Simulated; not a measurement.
The system is TiTeS.

```
Te Ti S
1.0
     3.60350    0.00000    0.00000
    -1.80175    3.12072    0.00000
     0.00000    0.00000    6.52559
Te Ti S
1 1 1
Cartesian
  0.0000 0.0000 4.8747
  0.0000 2.0805 0.2171
  1.8018 1.0402 1.4338
```

The cell comes from a database or a generator and needn't be the stable form of this composition.

* Program: an electronic-structure code
* Task: relaxation of cell and atoms
* Functional: HSE06
* Potentials or basis: built-in PAW
* Cutoff: 420 eV (not typed: the program's choice for these potentials)
* k mesh: 6 × 6 × 4
* Occupations: fermi-dirac, width 0.05 eV
* Spin: no spin polarisation

At the start: volume 24.46 Å³/atom.

Question: How do energy, volume and symmetry change on relaxing?

Answer: It ends after 7 steps and the volume is 25.45 Å³/atom (+4.1 %); space group P3m1 (No. 156, to 0.05 Å).

Step by step:
| step | energy change (eV) | largest force (eV/Å) | volume (Å³) |
| --- | --- | --- | --- |
| 1 | 0.0000 | 0.2812 | 73.38 |
| 2 | -0.0085 | 0.0479 | 73.05 |
| 3 | -0.0108 | 0.0711 | 74.16 |
| 4 | -0.0122 | 0.0551 | 75.12 |
| 5 | -0.0126 | 0.0047 | 75.87 |
| 6 | -0.0127 | 0.0029 | 76.36 |
| 7 | -0.0132 | 0.0030 | 76.36 |

Final structure:
```cif
data_structure
_symmetry_space_group_name_H-M 'P 1'
_symmetry_Int_Tables_number 1
_cell_length_a 3.5784
_cell_length_b 3.5784
_cell_length_c 6.8859
_cell_angle_alpha 90.000
_cell_angle_beta 90.000
_cell_angle_gamma 120.000
_cell_volume 76.36
loop_
_atom_site_label
_atom_site_type_symbol
_atom_site_fract_x
_atom_site_fract_y
_atom_site_fract_z
_atom_site_occupancy
Te1 Te 0.00000 0.00000 0.76142 1
Ti1 Ti 0.33333 0.66667 0.03043 1
S1 S 0.66667 0.33333 0.20814 1
```

Caveat: the plane-wave basis is chosen anew once the cell has moved, so the energies of steps on either side of that aren't comparable; this functional lacks dispersion, which binds the layers, so the pressure and a relaxed spacing across them are unreliable; the PAW data sets come from PBE, with cores solved anew for the run's functional, which leaves a small shift of forces and pressure.

The HSE06 cell relaxation behind this (3 atoms in its input) needed 5.2 min (wall time) on one NVIDIA H100 GPU, with 2 threads of AMD EPYC 7R13 (Zen 3). The host was shared, and the program was a development build.
